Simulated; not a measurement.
# CaHf: what a guessed cell relaxes into

Aim: relax a trial structure of CaHf and see where it ends.

Computed with an electronic-structure code (DFT PBE, scalar-relativistic, plane waves, PAW, unless a step's input says otherwise).

1 further run of the same task is left out (it didn't finish).

**1. Starting point**

It takes space group Fd-3m (No. 227, cubic). The conventional cell has a = 7.025 Å, b = 7.025 Å, c = 7.025 Å, α = 90.00°, β = 90.00°, γ = 90.00°. Ca (site symmetry -43m) has 4 Ca at 3.04 Å and 4 Hf at 3.04 Å as nearest neighbours. Hf (site symmetry -43m) has 4 Ca at 3.04 Å and 4 Hf at 3.04 Å as nearest neighbours.

Coordinates:

```cif
data_structure
_symmetry_space_group_name_H-M 'Fd-3m:1'
_symmetry_Int_Tables_number 227
_cell_length_a 7.0246
_cell_length_b 7.0246
_cell_length_c 7.0246
_cell_angle_alpha 90.000
_cell_angle_beta 90.000
_cell_angle_gamma 90.000
_cell_volume 346.62
loop_
_atom_site_label
_atom_site_type_symbol
_atom_site_symmetry_multiplicity
_atom_site_Wyckoff_symbol
_atom_site_fract_x
_atom_site_fract_y
_atom_site_fract_z
_atom_site_occupancy
Ca1 Ca 8 a 0.50000 0.00000 0.50000 1
Hf1 Hf 8 b 0.00000 0.00000 0.50000 1
```

The cell is invented: species swapped into a database cell of NaTl (Fd-3m, No. 227), with Ca on the Na sites and Hf on the Tl sites. Its size is a rough estimate.

**2. The guess as it stands, on a coarse mesh**

Input file input.yaml:

```yaml
crystal:
  lattice:
    - [0.0, 3.51228614, 3.51228614]
    - [3.51228614, 0.0, 3.51228614]
    - [3.51228614, 3.51228614, 0.0]
  atoms:
    - { symbol: Ca, position: [0.5, 0.5, 0.5] }
    - { symbol: Ca, position: [0.75, 0.75, 0.75] }
    - { symbol: Hf, position: [0.0, 0.0, 0.0] }
    - { symbol: Hf, position: [0.25, 0.25, 0.25] }
basis:
  ecutwfc: 420
kpoints:
  mp_grid: { grid: [4, 4, 4] }
hamiltonian:
  xc: pbe
scf:
  occupations: { method: gaussian, width: 0.1 }
  lower_state_search: "off"
output:
  forces: true
  stress: true
  eigenvalues: true
```

Command:

```
$ dft run input.yaml --threads 1 --pin off --max-ram 2560MiB --backend cpu --events-out ev --progress --plain --runs-dir out
```

Standard output, shortened:

```text
[...]
SCF converged after 8 iterations
Free energy (F): -35072.980582 eV
[...]
E sigma→0 (E₀):  -35072.958306 eV
Entropy (-TS):   -0.044552 eV (-11.138 meV/atom)
Fermi energy:    15.673797 eV
[...]
--- Forces (eV/Å), atoms counted from 1 ---
  atom   1  Ca    -0.00000000    -0.00000000    -0.00000000
  atom   2  Ca    -0.00000000     0.00000000     0.00000000
  atom   3  Hf     0.00000000     0.00000000    -0.00000000
  atom   4  Hf     0.00000000    -0.00000000     0.00000000
[...]
--- Stress (GPa, compression-positive) ---
       16.944668      -0.000000      -0.000000
       -0.000000      16.944668       0.000000
        0.000000      -0.000000      16.944668
  P = ⅓ Tr σ = 16.9447 GPa (169.447 kbar)
--- Band table (eV; the first three rows and the last of 8) ---
[...]
```

Wall time 2.5 s (1 thread of Arm Neoverse V1, shared host); peak memory 0.34 GiB.

Read-out: pressure 16.9 GPa, largest force 0.00 eV/Å, gap on this mesh none (metal). A cheap, loose relaxation comes first.

**3. Rough relaxation on the coarse mesh**

input.yaml, as its differences from that of step 2:

```diff
@@ -23 +23,6 @@
   eigenvalues: true
+relax:
+  adjacent_minimum: "off"
+  f_tol: 0.04
+  max_steps: 70
+  cell: { stress_tol: 0.4 }
```

Command:

```
$ dft run input.yaml --threads 1 --pin off --max-ram 2560MiB --backend cpu --events-out ev --progress --plain --runs-dir out
```

Standard output:

```text
Warning: RAYON_NUM_THREADS=1 ignored (pool sized by the plan → 1); use --threads N
Engine: dft, aarch64-unknown-linux-gnu
Pseudopotentials: kind: paw
Pseudopotential: Ca, paw, valence charge 10, recommended cutoff 420 eV (normal), Ca.paw
Pseudopotential: Hf, paw, valence charge 26, recommended cutoff 420 eV (normal), Hf.paw
Functional definition: PBE
  parameter kappa = 0.804
  parameter beta = 0.06672455060314922
  exchange = pbe_x(kappa = kappa, mu = beta*pi^2/3)
  correlation = pbe_c(beta = beta)
Crystal: 4 atoms, lattice volume = 86.656 Å³
Basis set: ecut = 420 eV, 1687 PW (Γ), exchange–correlation on 72×72×72 points (8 copies of the dense FFT grid, shifted against one another)
Bands: 44, of which v1, the nominal top of the filled ones, is band 36 counted from 1 (35 counted from 0)
Symmetry: 48 space group operations
Space group: Fd-3m (ITA 227), of the structure as read, at distance tolerance 4.4e-5 Å
k-points: 8 of 64
Non-local potential: Ca, projectors of the file, l = 0: 3, l = 1: 2, l = 2: 2
Non-local potential: Hf, projectors of the file, l = 0: 3, l = 1: 2, l = 2: 2, l = 3: 3
PAW form: soft (Blöchl's): semilocal exchange-correlation on the pseudo side does not see the compensation charge
PAW one-centre angular grid: Ca, 110 points (default); XC on 64 Gauss nodes
PAW one-centre angular grid: Hf, 590 points (default); XC on 64 Gauss nodes
Initial density: superposition of atomic densities (neutral atoms: chi_scale 0, normalization atom), corrected by the library's trained network
Initial wavefunctions: pseudopotential atomic-orbital guess
Functional: x = pbe(κ = 0.804, μ = 0.2195149727645171), c = pbe(β = 0.06672455060314922)
SCF iter   1: F=—  HF=-35072.982089 eV  |F-HF|=—  |Δ(HF+E_count)|=         —  Δρ=3.94e-3  dr2=1.19e-2  ethr=1.77e-3  ⟨swp⟩=7.9  Hψ=1371  notcnv=0
preconditioner: auto → Kerker (q_TF=auto, 2.645 Å⁻¹)  [metal: Δε(μ)=0.007 eV  Ē_g=16.894 eV  σ=0.100 eV  W_gap=0.04  n_scr=26 (ndim 8)  ℏωp=31.9 eV  f_vac=0.000  D(μ)=8.87/eV (n_scr^D=112)]
SCF iter   2: F=—  HF=-35072.981489 eV  |F-HF|=—  |Δ(HF+E_count)|=   5.99e-4  Δρ=2.13e-3  dr2=2.91e-3  ethr=1.66e-5  ⟨swp⟩=1.2  Hψ=427  notcnv=0
SCF iter   3: F=—  HF=-35072.980757 eV  |F-HF|=—  |Δ(HF+E_count)|=   7.32e-4  Δρ=8.49e-4  dr2=7.57e-4  ethr=4.04e-6  ⟨swp⟩=2.0  Hψ=554  notcnv=0
SCF iter   4: F=—  HF=-35072.980665 eV  |F-HF|=—  |Δ(HF+E_count)|=   9.24e-5  Δρ=2.96e-4  dr2=1.04e-4  ethr=1.05e-6  ⟨swp⟩=2.2  Hψ=548  notcnv=0  defer=2
SCF iter   5: F=—  HF=-35072.980593 eV  |F-HF|=—  |Δ(HF+E_count)|=   7.15e-5  Δρ=2.27e-4  dr2=8.44e-5  ethr=1.45e-7  ⟨swp⟩=2.0  Hψ=581  notcnv=0  defer=2
SCF iter   6: F=—  HF=-35072.980582 eV  |F-HF|=—  |Δ(HF+E_count)|=   1.07e-5  Δρ=3.85e-5  dr2=3.55e-6  ethr=1.17e-7  ⟨swp⟩=2.0  Hψ=390  notcnv=0  defer=2
SCF iter   7: F=—  HF=-35072.980582 eV  |F-HF|=—  |Δ(HF+E_count)|=   4.08e-7  Δρ=1.31e-5  dr2=4.78e-7  ethr=4.93e-9  ⟨swp⟩=2.0  Hψ=628  notcnv=0  defer=2
SCF iter   8: F=-35072.980582 eV  HF=-35072.980582 eV  |F-HF|=8.50e-8  |Δ(HF+E_count)|=   1.59e-7  Δρ=6.08e-6  dr2=9.62e-8  ethr=1.39e-10  ⟨swp⟩=8.6  Hψ=1445  notcnv=0
SCF 1 converged in 8 iterations: F = -35072.980582 eV  dr2 = 9.62e-8
relax step   1: F+E_penalty+E_count = -35072.98058172 eV  Δ(F+E_penalty+E_count) = +0.000e0 eV  max|allowed force component| = 3.455e-17 eV/Å  Δτ_max = 0.0000 Å  P = +16.945 GPa  Ω = 86.656 Å³  (8 SCF iters, dr2 threshold 1.00e-7 eV, accepted)
Crystal: 4 atoms, lattice volume = 99.958 Å³
Basis set: ecut = 420 eV, 1917 PW (Γ), exchange–correlation on 72×72×72 points (8 copies of the dense FFT grid, shifted against one another)
Initial density: handed on by an earlier stage of this run
Initial wavefunctions: those handed on with the density
iter 1 solved again at ethr=1.13e-5 eV; its pass at ethr=3.10e-3 eV (dr2=8.17e-3 eV) is discarded
SCF iter   1: F=—  HF=-35073.880541 eV  |F-HF|=—  |Δ(HF+E_count)|=         —  Δρ=3.69e-3  dr2=8.51e-3  ethr=1.13e-5  ⟨swp⟩=2.0  Hψ=2312  notcnv=0
preconditioner: auto → Kerker (q_TF=auto, 2.583 Å⁻¹)  [metal: Δε(μ)=0.034 eV  Ē_g=13.544 eV  σ=0.100 eV  W_gap=0.19  n_scr=26 (ndim 8)  ℏωp=26.8 eV  f_vac=0.000  D(μ)=11.68/eV (n_scr^D=168)]
SCF iter   2: F=—  HF=-35073.878703 eV  |F-HF|=—  |Δ(HF+E_count)|=   1.84e-3  Δρ=1.83e-3  dr2=1.58e-3  ethr=1.13e-5  ⟨swp⟩=2.0  Hψ=644  notcnv=0
SCF iter   3: F=—  HF=-35073.878920 eV  |F-HF|=—  |Δ(HF+E_count)|=   2.16e-4  Δρ=9.81e-4  dr2=5.33e-4  ethr=2.19e-6  ⟨swp⟩=2.0  Hψ=592  notcnv=0
SCF iter   4: F=—  HF=-35073.879208 eV  |F-HF|=—  |Δ(HF+E_count)|=   2.89e-4  Δρ=3.69e-4  dr2=1.81e-4  ethr=7.40e-7  ⟨swp⟩=2.0  Hψ=645  notcnv=0
SCF iter   5: F=—  HF=-35073.879209 eV  |F-HF|=—  |Δ(HF+E_count)|=   4.09e-7  Δρ=7.30e-5  dr2=7.83e-6  ethr=2.51e-7  ⟨swp⟩=2.1  Hψ=419  notcnv=0
SCF iter   6: F=-35073.879208 eV  HF=-35073.879208 eV  |F-HF|=1.42e-7  |Δ(HF+E_count)|=   1.01e-6  Δρ=1.71e-5  dr2=3.03e-7  ethr=5.56e-10  ⟨swp⟩=6.1  Hψ=1931  notcnv=0
SCF 2 converged in 6 iterations: F = -35073.879208 eV  dr2 = 3.03e-7
relax step   2: F+E_penalty+E_count = -35073.87920769 eV  Δ(F+E_penalty+E_count) = -8.986e-1 eV  max|allowed force component| = 7.170e-17 eV/Å  Δτ_max = 0.0000 Å  P = +5.745 GPa  Ω = 99.958 Å³  energy of the carried Pulay correction = -1.551e-3 eV  (6 SCF iters, dr2 threshold 4.00e-7 eV, accepted)
Crystal: 4 atoms, lattice volume = 108.477 Å³
Basis set: ecut = 420 eV, 2109 PW (Γ), exchange–correlation on 72×72×72 points (8 copies of the dense FFT grid, shifted against one another)
iter 1 solved again at ethr=1.42e-5 eV; its pass at ethr=3.10e-3 eV (dr2=1.02e-2 eV) is discarded
SCF iter   1: F=—  HF=-35074.054412 eV  |F-HF|=—  |Δ(HF+E_count)|=         —  Δρ=2.11e-3  dr2=1.12e-2  ethr=1.42e-5  ⟨swp⟩=2.0  Hψ=1984  notcnv=0
preconditioner: auto → Kerker (q_TF=auto, 2.548 Å⁻¹)  [metal: Δε(μ)=0.073 eV  Ē_g=13.610 eV  σ=0.100 eV  W_gap=0.36  n_scr=26 (ndim 8)  ℏωp=25.7 eV  f_vac=0.000  D(μ)=12.77/eV (n_scr^D=168)]
SCF iter   2: F=—  HF=-35074.052728 eV  |F-HF|=—  |Δ(HF+E_count)|=   1.68e-3  Δρ=1.09e-3  dr2=2.48e-3  ethr=1.42e-5  ⟨swp⟩=2.0  Hψ=393  notcnv=0
SCF iter   3: F=—  HF=-35074.052521 eV  |F-HF|=—  |Δ(HF+E_count)|=   2.07e-4  Δρ=3.74e-4  dr2=1.12e-4  ethr=3.44e-6  ⟨swp⟩=2.0  Hψ=567  notcnv=0
SCF iter   4: F=—  HF=-35074.052548 eV  |F-HF|=—  |Δ(HF+E_count)|=   2.69e-5  Δρ=3.15e-4  dr2=8.56e-5  ethr=1.56e-7  ⟨swp⟩=2.0  Hψ=656  notcnv=0
SCF iter   5: F=—  HF=-35074.052563 eV  |F-HF|=—  |Δ(HF+E_count)|=   1.50e-5  Δρ=1.31e-4  dr2=1.46e-5  ethr=1.19e-7  ⟨swp⟩=2.0  Hψ=605  notcnv=0
SCF iter   6: F=—  HF=-35074.052560 eV  |F-HF|=—  |Δ(HF+E_count)|=   3.65e-6  Δρ=5.88e-5  dr2=2.45e-6  ethr=2.03e-8  ⟨swp⟩=2.0  Hψ=516  notcnv=0
SCF iter   7: F=-35074.052560 eV  HF=-35074.052560 eV  |F-HF|=2.67e-8  |Δ(HF+E_count)|=   6.12e-7  Δρ=8.03e-6  dr2=5.96e-8  ethr=5.56e-10  ⟨swp⟩=4.9  Hψ=1826  notcnv=0
SCF 3 converged in 7 iterations: F = -35074.052560 eV  dr2 = 5.96e-8
relax step   3: F+E_penalty+E_count = -35074.05256018 eV  Δ(F+E_penalty+E_count) = -1.734e-1 eV  max|allowed force component| = 7.373e-17 eV/Å  Δτ_max = 0.0000 Å  P = +1.057 GPa  Ω = 108.477 Å³  energy of the carried Pulay correction = -2.435e-3 eV  (7 SCF iters, dr2 threshold 4.00e-7 eV, accepted)
Crystal: 4 atoms, lattice volume = 110.601 Å³
iter 1 solved again at ethr=1.58e-6 eV; its pass at ethr=3.10e-3 eV (dr2=1.14e-3 eV) is discarded
SCF iter   1: F=—  HF=-35074.060118 eV  |F-HF|=—  |Δ(HF+E_count)|=         —  Δρ=5.48e-4  dr2=9.43e-4  ethr=1.58e-6  ⟨swp⟩=2.8  Hψ=1798  notcnv=0
preconditioner: auto → Kerker (q_TF=auto, 2.540 Å⁻¹)  [metal: Δε(μ)=0.025 eV  Ē_g=13.527 eV  σ=0.100 eV  W_gap=0.14  n_scr=26 (ndim 8)  ℏωp=25.5 eV  f_vac=0.000  D(μ)=12.68/eV (n_scr^D=168)]
SCF iter   2: F=—  HF=-35074.059986 eV  |F-HF|=—  |Δ(HF+E_count)|=   1.32e-4  Δρ=2.80e-4  dr2=2.25e-4  ethr=1.31e-6  ⟨swp⟩=2.0  Hψ=391  notcnv=0
SCF iter   3: F=—  HF=-35074.059941 eV  |F-HF|=—  |Δ(HF+E_count)|=   4.48e-5  Δρ=8.69e-5  dr2=7.24e-6  ethr=3.13e-7  ⟨swp⟩=2.0  Hψ=519  notcnv=0
SCF iter   4: F=—  HF=-35074.059937 eV  |F-HF|=—  |Δ(HF+E_count)|=   4.37e-6  Δρ=7.44e-5  dr2=4.85e-6  ethr=1.01e-8  ⟨swp⟩=2.0  Hψ=657  notcnv=0
SCF iter   5: F=—  HF=-35074.059937 eV  |F-HF|=—  |Δ(HF+E_count)|=   6.18e-7  Δρ=1.82e-5  dr2=5.52e-7  ethr=6.73e-9  ⟨swp⟩=2.5  Hψ=646  notcnv=0
SCF iter   6: F=-35074.059937 eV  HF=-35074.059937 eV  |F-HF|=1.95e-8  |Δ(HF+E_count)|=   5.88e-8  Δρ=7.62e-6  dr2=6.40e-8  ethr=5.56e-10  ⟨swp⟩=6.6  Hψ=1524  notcnv=0
SCF 4 converged in 6 iterations: F = -35074.059937 eV  dr2 = 6.40e-8
relax step   4: F+E_penalty+E_count = -35074.05993729 eV  Δ(F+E_penalty+E_count) = -7.377e-3 eV  max|allowed force component| = 5.291e-17 eV/Å  Δτ_max = 0.0000 Å  P = +0.100 GPa  Ω = 110.601 Å³  energy of the carried Pulay correction = -2.643e-3 eV  (6 SCF iters, dr2 threshold 4.00e-7 eV, accepted)
Basis set: ecut = 420 eV, 2109 PW (Γ), exchange–correlation on 80×80×80 points (8 copies of the dense FFT grid, shifted against one another)
Initial wavefunctions: pseudopotential atomic-orbital guess (no wavefunctions were taken with the density)
iter 1 solved again at ethr=1.67e-6 eV; its pass at ethr=3.10e-3 eV (dr2=1.20e-3 eV) is discarded
SCF iter   1: F=—  HF=-35074.064702 eV  |F-HF|=—  |Δ(HF+E_count)|=         —  Δρ=2.77e-4  dr2=1.13e-5  ethr=1.67e-6  ⟨swp⟩=2.4  Hψ=2077  notcnv=0
preconditioner: auto → Kerker (q_TF=auto, 2.540 Å⁻¹)  [metal: Δε(μ)=0.026 eV  Ē_g=13.520 eV  σ=0.100 eV  W_gap=0.14  n_scr=26 (ndim 8)  ℏωp=25.5 eV  f_vac=0.000  D(μ)=12.54/eV (n_scr^D=168)]
SCF iter   2: F=—  HF=-35074.064674 eV  |F-HF|=—  |Δ(HF+E_count)|=   2.82e-5  Δρ=2.00e-4  dr2=1.76e-5  ethr=1.58e-8  ⟨swp⟩=3.0  Hψ=730  notcnv=0
SCF iter   3: F=—  HF=-35074.064670 eV  |F-HF|=—  |Δ(HF+E_count)|=   3.82e-6  Δρ=9.52e-5  dr2=3.03e-6  ethr=1.58e-8  ⟨swp⟩=2.0  Hψ=640  notcnv=0
SCF iter   4: F=—  HF=-35074.064667 eV  |F-HF|=—  |Δ(HF+E_count)|=   2.96e-6  Δρ=6.72e-6  dr2=5.89e-8  ethr=4.20e-9  ⟨swp⟩=2.0  Hψ=638  notcnv=0
SCF iter   5: F=—  HF=-35074.064667 eV  |F-HF|=—  |Δ(HF+E_count)|=   7.10e-8  Δρ=2.31e-6  dr2=5.80e-9  ethr=8.18e-11  ⟨swp⟩=2.0  Hψ=647  notcnv=0
SCF iter   6: F=-35074.064667 eV  HF=-35074.064667 eV  |F-HF|=2.98e-10  |Δ(HF+E_count)|=  5.09e-10  Δρ=5.65e-7  dr2=2.63e-10  ethr=3.56e-12  ⟨swp⟩=5.1  Hψ=1315  notcnv=0
SCF 5 converged in 6 iterations: F = -35074.064667 eV  dr2 = 2.63e-10
relax step   5: F+E_penalty+E_count = -35074.06466681 eV  Δ(F+E_penalty+E_count) = -4.730e-3 eV  max|allowed force component| = 6.621e-17 eV/Å  Δτ_max = 0.0000 Å  P = +0.180 GPa  Ω = 110.601 Å³  stress off target by 1.80e-1 GPa  SCF on the basis re-selected at this cell (its energy is not comparable with the rows above)  (6 SCF iters)
basis re-selected at this cell: Δ(F+E_penalty+E_count) = -4.730e-3 eV, ΔP = +0.080 GPa vs the last step (what re-selecting the basis moved, of the pressure what is left beyond the Pulay correction that the steps carried, after the strain that the cell walked since its last selection, with what the two solves' SCF thresholds leave and, on support functions, any second-order correction that the steps lacked; it is no measure of the basis error at this ecutwfc). The dense FFT grid was sized anew with the basis: this SCF ran on 40×40×40 points, the steps before it on 36×36×36, so part of this shift can come from that change (see relax.cell in the input reference). This SCF's stress stands 1.80e-1 GPa from its target on what of the cell is left free (relax.cell.stress_tol is 4.00e-1 GPa) and its largest allowed force component is 6.62e-17 eV/Å (relax.f_tol is 4.00e-2 eV/Å): within both
SCF converged after 6 iterations
Free energy (F): -35074.064667 eV
Harris-Foulkes:  -35074.064667 eV  (|F-HF|=2.98e-10)
Internal energy: -35074.001953 eV  (E = F + TS)
E sigma→0 (E₀):  -35074.033310 eV
Entropy (-TS):   -0.062714 eV (-15.679 meV/atom)
Fermi energy:    11.914891 eV
--- Per-component energies (eV) ---
  E_band       = -546.651868
  E_kinetic    = 1402.420300
  E_local      = -14392.648759  (includes V_loc(G=0)·N_el)
  E_nonlocal   = -2361.673252
  E_hartree    = 6478.903951
  E_xc         = -871.980109
  E_vxc        = -871.128451  (∫ρ·V_xc dr)
  E_paw        = -15570.516176  (= ΣΔE_a)
  E_vpaw       = 2718.569545  (= ΣTr[D̂ρ^β])
  E_aug_tail   = -0.000015  (compensation charges beyond the density's cutoff)
  E_ewald      = -9758.507894
  E_smearing   = -0.062714  (= −TS)
  E_closure    = 0.000000  (closes the sum)
  Σ components = -35074.064667   (vs F -35074.064667, Δ=0.00e0)
--- Forces (eV/Å), atoms counted from 1 ---
  atom   1  Ca     0.00000000     0.00000000     0.00000000
  atom   2  Ca    -0.00000000    -0.00000000    -0.00000000
  atom   3  Hf     0.00000000     0.00000000     0.00000000
  atom   4  Hf    -0.00000000    -0.00000000    -0.00000000
  max |Σ_I F_I| component: 3.12e-17 eV/Å
--- Stress (GPa, compression-positive) ---
        0.180069      -0.000000       0.000000
       -0.000000       0.180069      -0.000000
       -0.000000      -0.000000       0.180069
  P = ⅓ Tr σ = 0.1801 GPa (1.801 kbar)
--- Band table (eV; the first three rows and the last of 8) ---
  k-point 0: bands = ["-50.3426", "-50.3200", "-28.8238", "-28.7446", "-19.0281", "-19.0281", "-19.0281", "-18.8847", "-18.8847", "-18.8847", "-9.9511", "-9.9511", "-9.9511", "-9.7568", "-9.7568", "-9.7568", "-0.3398", "-0.3265", "-0.3265", "-0.3265", "-0.3178", "-0.3178", "-0.3178", "-0.3074", "-0.3074", "-0.3074", "-0.3073", "-0.3055", "-0.3055", "-0.3055", "6.2800", "10.6010", "10.6010", "11.6003", "11.6003", "11.6003", "11.8371", "11.8371", "11.8371", "14.4103", "14.4103", "14.4103", "15.4444", "15.4444"]
  k-point 1: bands = ["-50.3403", "-50.3224", "-28.8157", "-28.7530", "-19.0357", "-19.0357", "-19.0250", "-18.8881", "-18.8772", "-18.8772", "-9.9631", "-9.9631", "-9.9516", "-9.7603", "-9.7445", "-9.7445", "-0.3372", "-0.3263", "-0.3252", "-0.3252", "-0.3199", "-0.3169", "-0.3169", "-0.3108", "-0.3108", "-0.3084", "-0.3071", "-0.3057", "-0.3051", "-0.3051", "6.8926", "10.7569", "10.8827", "10.8827", "11.3084", "11.6743", "11.6743", "11.9106", "11.9106", "13.9490", "13.9490", "14.5081", "15.0327", "15.3733"]
  k-point 2: bands = ["-50.3370", "-50.3256", "-28.8043", "-28.7645", "-19.0427", "-19.0427", "-19.0207", "-18.8927", "-18.8703", "-18.8703", "-9.9740", "-9.9740", "-9.9554", "-9.7602", "-9.7334", "-9.7334", "-0.3338", "-0.3261", "-0.3222", "-0.3211", "-0.3211", "-0.3207", "-0.3207", "-0.3104", "-0.3104", "-0.3098", "-0.3070", "-0.3065", "-0.3065", "-0.3058", "8.0837", "9.1958", "11.2370", "11.2370", "11.3542", "11.7601", "11.7601", "12.0772", "12.0772", "12.9286", "13.2519", "13.2519", "15.5241", "15.5241"]
  k-point 7: bands = ["-50.3313", "-50.3313", "-28.7845", "-28.7845", "-19.0567", "-19.0567", "-18.9578", "-18.9578", "-18.8557", "-18.8557", "-9.9986", "-9.9986", "-9.8544", "-9.8544", "-9.7114", "-9.7114", "-0.3286", "-0.3286", "-0.3216", "-0.3216", "-0.3213", "-0.3213", "-0.3139", "-0.3139", "-0.3133", "-0.3133", "-0.3073", "-0.3073", "-0.3053", "-0.3053", "9.1136", "9.1136", "10.0975", "10.0975", "12.0097", "12.0097", "12.0798", "12.0798", "12.7663", "12.7663", "13.5971", "13.5971", "14.9105", "14.9105"]
--- Relaxed structure (4 steps of the walk, 4 accepted, 1 SCFs on fresh bases) ---
  F+E_penalty+E_count = -35074.06466681 eV   max|allowed force component| = 6.621e-17 eV/Å   (the final SCF, on the basis selected at the relaxed cell)
  cell:  # Å, volume = 110.6010 Å³
    - [2.4839938660366e-34, 3.8098663530360364, 3.8098663530360364]
    - [3.8098663530360364, 5.6049092361851485e-34, 3.8098663530360364]
    - [3.8098663530360364, 3.8098663530360364, 1.165566352524866e-33]
  atoms:
    - { symbol: Ca, position: [0.5, 0.5, 0.5] }
    - { symbol: Ca, position: [0.75, 0.75, 0.75] }
    - { symbol: Hf, position: [-5.312051920761599e-35, 1.4622422491558816e-34, 1.245190665296805e-34] }
    - { symbol: Hf, position: [0.25, 0.25, 0.25] }
```

Wall time 14 s (1 thread of Arm Neoverse V1, shared host); peak memory 0.38 GiB.

The steps of the relaxation:

```csv
step,E - E(step 1) (eV/cell),largest force component (eV/Å),pressure (GPa),volume (Å³)
1,0.0000,0.0000,16.94,86.66
2,-0.8986,0.0000,5.74,99.96
3,-1.0720,0.0000,1.06,108.48
4,-1.0794,0.0000,0.10,110.60
5,-1.0841,0.0000,0.18,110.60
```

Step 1 is the start. Step 5 repeats the geometry before it on a plane-wave basis chosen anew for that cell, so its energy need not be comparable with the rows above.

Lengths and angles in the start's conventional setting:

|  | before | after | change |
| --- | --- | --- | --- |
| a (Å) | 7.025 | 7.620 | +8.5 % |
| b (Å) | 7.025 | 7.620 | +8.5 % |
| c (Å) | 7.025 | 7.620 | +8.5 % |
| volume (Å³/atom) | 21.66 | 27.65 | +27.6 % |
| shortest distance (Å) | 3.042 | 3.299 | +8.5 % |
| space group (0.01 Å) | Fd-3m | Fd-3m | same |

The run keeps the 48 symmetry operations of the start, so it could not have lowered the symmetry.

(Continued in part 2 of 2.)
